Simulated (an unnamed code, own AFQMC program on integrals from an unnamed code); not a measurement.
# GaP− (quartet): quantum Monte Carlo beside coupled cluster, aug-cc-pVDZ, part 2 of 2

unnamed code, Gaussian basis, and an in-house AFQMC program on its integrals; all values are calculated; aug-cc-pVDZ, frozen cores.

### 10 CCSD(T) on UHF

The input, in.yaml:

```yaml
crystal:
  periodic: [false, false, false]
  atoms:
    - {symbol: P, position_ang: [0.000000, 0.000000, 0.000000]}
    - {symbol: Ga, position_ang: [0.000000, 0.000000, 2.354100]}
basis:
  gaussian: {orbitals: "def2-TZVPPD.json"}
total_charge: -1
magnetization: {spin_polarized: true, initial_magnetization: 3}
correlation: {method: ccsd_t, electrons: outside_noble_gas}
```

On the command line:

```sh
$ dft run in.yaml --threads 1 --pin off --events-out ev --progress --plain --max-ram 1843MiB
```

The program printed (excerpt; [...] marks lines left out):

```text
Functional definition: HF
  name "HF"
  cite "Fock, Z. Phys. 61, 126 (1930) doi:10.1007/BF01340294"
  parent pbe
[...]
628 factors; integrals over basis functions are off by at most 1.1e-3 eV
[...]
mean field -61605.27587361 eV, -2263.9521307995 hartree, gradient 2.7e-6 eV, S^2 3.906811; 34 other end points of the search recorded, 0 dependent functions left out
determinant -61605.27587361 eV, -2263.9521307995 hartree, with singles and doubles -61610.40367712 eV, -2264.1405741026 hartree
determinant -61605.26527124 eV, -2263.9517411693 hartree, with singles and doubles -61610.39523184 eV, -2264.1402637442 hartree
determinant -61605.21086183 eV, -2263.9497416604 hartree, with singles and doubles -61610.57593230 eV, -2264.1469043637 hartree
determinant -61605.20919953 eV, -2263.9496805721 hartree, with singles and doubles -61610.56414044 eV, -2264.1464710209 hartree
[...]
determinant -61605.26527124 eV, -2263.9517411693 hartree, with singles and doubles -61610.34395992 eV, -2264.1383795360 hartree
determinant -61605.21086183 eV, -2263.9497416604 hartree, with singles and doubles -61610.52715467 eV, -2264.1451118188 hartree
determinant -61605.20919953 eV, -2263.9496805721 hartree, with singles and doubles -61610.52309317 eV, -2264.1449625617 hartree
determinant -61604.92453340 eV, -2263.9392192847 hartree, with singles and doubles -61610.26601556 eV, -2264.1355151335 hartree
19 core orbitals not correlated: weight in the atoms' cores, before any rotation towards them, 0.998 or more for the frozen orbitals, at most 0.002 for the correlated occupied ones
reference -61605.21086183 eV, -2263.9497416604 hartree; 6, 3 occupied and 77, 80 virtual orbitals, 628 factors
second order -4.56367925 eV of doubles, -0.00000000 eV of singles
cycle   1  -5.31629299 eV  change   -1.5e-7 eV  update   2.0e-6
perturbative correction -0.32875695 eV, -0.0120815949 hartree
Total energy: -61610.85591176 eV, -2264.1571934191 hartree
```

Run time: 2.2 min. Hardware: 1 thread of Arm Neoverse V2, shared host; peak memory 0.46 GiB.

From the report: ⟨S²⟩ of the determinant 3.793 (pure quartet: 3.75); correlation -5.6450 eV; T1 0.027; largest double amplitude 0.05.

### 11 MP2 on UHF

The input, in.yaml:

```yaml
crystal:
  periodic: [false, false, false]
  atoms:
    - {symbol: P, position_ang: [0.000000, 0.000000, 0.000000]}
    - {symbol: Ga, position_ang: [0.000000, 0.000000, 2.354100]}
basis:
  gaussian: {orbitals: "def2-QZVPPD.json"}
total_charge: -1
magnetization: {spin_polarized: true, initial_magnetization: 3}
correlation: {method: mp2, electrons: outside_noble_gas}
```

Launched as before.

The program printed (excerpt; [...] marks lines left out):

```text
Functional definition: HF
  name "HF"
  cite "Fock, Z. Phys. 61, 126 (1930) doi:10.1007/BF01340294"
  parent pbe
[...]
1101 factors; integrals over basis functions are off by at most 9.8e-4 eV
[...]
mean field -61606.70130185 eV, -2264.0045143211 hartree, gradient 2.7e-6 eV, S^2 3.902546; 22 other end points of the search recorded, 0 dependent functions left out
19 core orbitals not correlated: weight in the atoms' cores, before any rotation towards them, 0.999 or more for the frozen orbitals, at most 0.002 for the correlated occupied ones
reference -61606.70130185 eV, -2264.0045143211 hartree; 6, 3 occupied and 146, 149 virtual orbitals, 1101 factors
second order -4.50402184 eV of doubles, -0.00000000 eV of singles
Total energy: -61611.20532369 eV, -2264.1700340709 hartree
```

Run time: 2 min. Hardware: 1 thread of Arm Neoverse V2, shared host; peak memory 0.44 GiB.

From the report: ⟨S²⟩ of the determinant 3.903 (pure quartet: 3.75).

### 12 Phaseless AFQMC, CISD trial on UHF

It reads the integrals that the CCSD(T) run on this determinant wrote.

On the command line:

```sh
$ afqmc ham --method phaseless --trial cisd --walkers 60 --populations 1 --least-time 40 --time-step 0.005 --steps-per-block 50 --equilibration-blocks 28 --max-blocks 300 --target-error 0.00036 --factor-cut 1e-05 --start spin_pure --seed 3951 --release-times 0.24,0.51,0.99,1.62,2.4 --release-step 0.03 --release-every 4 --taylor-order 6
```

The program printed:

```text
orbitals 44  electrons 6 3  factors 332 of 690
reference energy -2263.91954249 Eh
CCSD correlation -0.16794680 Eh in 16 cycles, weight of the determinant in the CISD state 0.8497
energy of the start -2264.086430 Eh
 block  time / (1/Eh)  mean weight  energy / Eh
     1     0.250  0.9992  -2264.084738
     2     0.500  0.9995  -2264.085734
     3     0.750  0.9986  -2264.085939
     4     1.000  1.0010  -2264.087160
     5     1.250  1.0005  -2264.089411
     6     1.500  1.0006  -2264.088916
     7     1.750  0.9997  -2264.087637
     8     2.000  1.0008  -2264.089506
     9     2.250  0.9986  -2264.092430
    10     2.500  1.0019  -2264.098819
    17     4.250  0.9992  -2264.103696
    25     6.250  1.0007  -2264.106831
    33     8.250  0.9991  -2264.100940
    41    10.250  1.0016  -2264.095588
    49    12.250  0.9996  -2264.094764
    57    14.250  1.0003  -2264.097684
    65    16.250  1.0002  -2264.092122
    73    18.250  0.9998  -2264.101720
    81    20.250  1.0002  -2264.104379
    89    22.250  1.0004  -2264.093875
    97    24.250  0.9995  -2264.098307
   105    26.250  0.9997  -2264.098369
   113    28.250  1.0013  -2264.095759
   121    30.250  1.0009  -2264.099796
   129    32.250  1.0000  -2264.100661
   137    34.250  1.0008  -2264.106316
   145    36.250  0.9996  -2264.094039
   153    38.250  1.0028  -2264.102904
   161    40.250  0.9979  -2264.100048
   169    42.250  0.9996  -2264.103001
   177    44.250  1.0002  -2264.100895
   185    46.250  1.0008  -2264.099419
   193    48.250  0.9980  -2264.117574
   201    50.250  1.0019  -2264.098439
   209    52.250  1.0008  -2264.093247
   217    54.250  1.0004  -2264.097774
   225    56.250  1.0000  -2264.098641
   233    58.250  0.9988  -2264.097671
   241    60.250  0.9988  -2264.096495
   249    62.250  1.0000  -2264.091884
   257    64.250  1.0028  -2264.091839
   265    66.250  1.0003  -2264.094964
   273    68.250  0.9993  -2264.095020
   281    70.250  0.9998  -2264.102596
   289    72.250  1.0005  -2264.094891
   297    74.250  0.9998  -2264.095158
   305    76.250  1.0016  -2264.092496
   313    78.250  1.0008  -2264.096326
   321    80.250  1.0005  -2264.097989
blocks merged  error / Eh  count
     1  0.000229  300
     2  0.000297  150
     4  0.000382  75
     8  0.000417  37
    16  0.000513  18
    32  0.000583  9
released: time / (1/Eh)  energy / Eh  error  mean overlap
  0.24  -2264.097747  0.000401  0.9974
  0.51  -2264.098064  0.000364  0.9895
  0.99  -2264.098965  0.000371  0.9719
  1.62  -2264.099057  0.000510  0.9750
  2.40  -2264.099175  0.000569  0.9719
energy -2264.097898 +/- 0.000513 Eh
```

Energy -61609.2424 ± 0.0140 eV. Caveats: constraint bias not in the error.

### 13 Phaseless AFQMC, single-determinant trial on UHF

It reads the integrals that the CCSD(T) run on this determinant wrote.

On the command line:

```sh
$ afqmc ham --method phaseless --trial hf --walkers 120 --populations 1 --least-time 40 --time-step 0.005 --steps-per-block 20 --equilibration-blocks 112 --max-blocks 600 --target-error 0.00108 --factor-cut 1e-05 --start spin_pure --seed 771 --taylor-order 6
```

The program printed:

```text
orbitals 44  electrons 6 3  factors 332 of 690
reference energy -2263.91954249 Eh
CCSD correlation -0.16794680 Eh in 16 cycles, weight of the determinant in the CISD state 0.8497
energy of the start -2263.920008 Eh
 block  time / (1/Eh)  mean weight  energy / Eh
     1     0.100  0.9999  -2263.943573
     2     0.200  1.0005  -2263.958483
     3     0.300  1.0000  -2263.971907
     4     0.400  1.0007  -2263.983699
     5     0.500  0.9994  -2263.999936
     6     0.600  1.0010  -2264.010218
     7     0.700  1.0007  -2264.016211
     8     0.800  1.0005  -2264.022476
     9     0.900  1.0003  -2264.024402
    10     1.000  1.0008  -2264.035352
    18     1.800  1.0000  -2264.076184
    35     3.500  1.0004  -2264.080035
    52     5.200  0.9992  -2264.073761
    69     6.900  0.9998  -2264.112409
    86     8.600  0.9984  -2264.083549
   103    10.300  0.9992  -2264.083125
   120    12.000  0.9992  -2264.078428
   137    13.700  1.0005  -2264.068617
   154    15.400  0.9997  -2264.097487
   171    17.100  1.0008  -2264.105100
   188    18.800  0.9993  -2264.094354
   205    20.500  1.0000  -2264.082668
   222    22.200  0.9988  -2264.096764
   239    23.900  1.0011  -2264.089451
   256    25.600  0.9997  -2264.094025
   273    27.300  1.0001  -2264.098296
   290    29.000  1.0001  -2264.095553
   307    30.700  1.0011  -2264.099826
   324    32.400  0.9997  -2264.107443
   341    34.100  1.0012  -2264.081705
   358    35.800  1.0002  -2264.095844
   375    37.500  1.0010  -2264.091269
   392    39.200  1.0009  -2264.089232
   409    40.900  1.0006  -2264.087785
   426    42.600  1.0008  -2264.081277
   443    44.300  0.9996  -2264.092281
   460    46.000  1.0005  -2264.098351
   477    47.700  1.0011  -2264.073374
   494    49.400  1.0013  -2264.103471
   511    51.100  0.9932  -2264.102362
   528    52.800  1.0006  -2264.094170
   545    54.500  0.9997  -2264.070462
   562    56.200  1.0011  -2264.086727
   579    57.900  0.9992  -2264.080118
   596    59.600  1.0008  -2264.106095
   613    61.300  1.0018  -2264.095738
   630    63.000  0.9997  -2264.088854
   647    64.700  1.0025  -2264.096321
   664    66.400  1.0012  -2264.096794
   681    68.100  0.9994  -2264.121232
   698    69.800  1.0006  -2264.094388
blocks merged  error / Eh  count
     1  0.000487  600
     2  0.000651  300
     4  0.000848  150
     8  0.001082  75
    16  0.001327  37
    32  0.001422  18
    64  0.001627  9
energy -2264.094489 +/- 0.001422 Eh
```

Energy -61609.1496 ± 0.0387 eV. Caveats: constraint bias not in the error.

### 14 Free-projection AFQMC, CISD trial on UHF

It reads the integrals that the CCSD(T) run on this determinant wrote.

On the command line:

```sh
$ afqmc ham --method free --trial cisd --walkers 60 --time-step 0.03 --max-blocks 80 --target-error 0.00036 --factor-cut 1e-05 --seed 1534 --times 0,0.3,0.6,1.2,1.8,2.4,3.6,4.8,6 --taylor-order 8
```

The program printed:

```text
orbitals 44  electrons 6 3  factors 332 of 690
reference energy -2263.91954249 Eh
CCSD correlation -0.16794680 Eh in 16 cycles, weight of the determinant in the CISD state 0.8497
repeat  energy at the last time / Eh  error
    10  -2264.096673  0.001752
    20  -2264.099625  0.001799
    30  -2264.100169  0.001451
    40  -2264.099802  0.001211
    50  -2264.099432  0.001046
    60  -2264.099209  0.000904
    70  -2264.099374  0.000796
    80  -2264.099611  0.000743
time / (1/Eh)  energy / Eh  error  mean overlap
  0.00  -2264.087312  0.000115  1.1759
  0.30  -2264.091445  0.000172  1.1727
  0.60  -2264.093650  0.000194  1.1809
  1.20  -2264.095892  0.000256  1.1836
  1.80  -2264.097015  0.000275  1.1987
  2.40  -2264.097645  0.000327  1.1984
  3.60  -2264.098426  0.000411  1.2179
  4.80  -2264.098544  0.000533  1.2601
  6.00  -2264.099611  0.000743  1.2333
energy -2264.099611 +/- 0.000743 Eh
```

Energy -61609.2890 ± 0.0202 eV. Caveats: remainder of the start not in the error; error above the target.

### 15 All levels side by side

On the UHF determinant, counted from CCSDT(Q) (a yardstick, not exact):

```
                                                             level  energy (eV)  from CCSDT(Q) (kJ/mol)  statistical error (kJ/mol)
                                                                HF  -61604.3891                  +481.3                                     
                                                               MP2  -61608.1980                  +113.8                                     
                                                              CCSD  -61608.9592                   +40.3                                     
                                                           CCSD(T)  -61609.1973                   +17.4                                     
                                                          CCSDT(Q)  -61609.3771                     0.0                                     
               Phaseless AFQMC, CISD trial, step 0.005, 60 walkers  -61609.2424                   +13.0                         1.3
Phaseless AFQMC, single-determinant trial, step 0.005, 120 walkers  -61609.1496                   +21.9                         3.7
          Free-projection AFQMC, CISD trial, step 0.03, 60 walkers  -61609.2890                    +8.5                         2.0
```

The functionals' totals stand on their own zeros and serve differences with other points: PBE -61652.261 eV; r2SCAN -61663.302 eV; PBE0 -61654.002 eV; B3LYP -61666.269 eV; wB97M-V -61660.901 eV; B2PLYP -61649.457 eV.

### 16 Summary of results

This closing draws on all 2 parts.

| quantity | value |
| --- | --- |
| CCSD(T) on UHF from CCSDT(Q) | +17.4 kJ/mol |
| Phaseless AFQMC, CISD trial on UHF from CCSDT(Q) | +13.0 ± 1.3 kJ/mol |
| Phaseless AFQMC, single-determinant trial on UHF from CCSDT(Q) | +21.9 ± 3.7 kJ/mol |
| Free-projection AFQMC, CISD trial on UHF from CCSDT(Q) | +8.5 ± 2.0 kJ/mol |

In words: On UHF the phaseless walk with the CISD trial lies +13.0 kJ/mol from CCSDT(Q), 10 times its error bar. Free projection has no constraint; at the last time it gives +8.5 ± 2.0 kJ/mol, and from a start that isn't spin pure other spins can mix in. Error bars are statistical and leave out the constraint, the time step and what remains of the start.
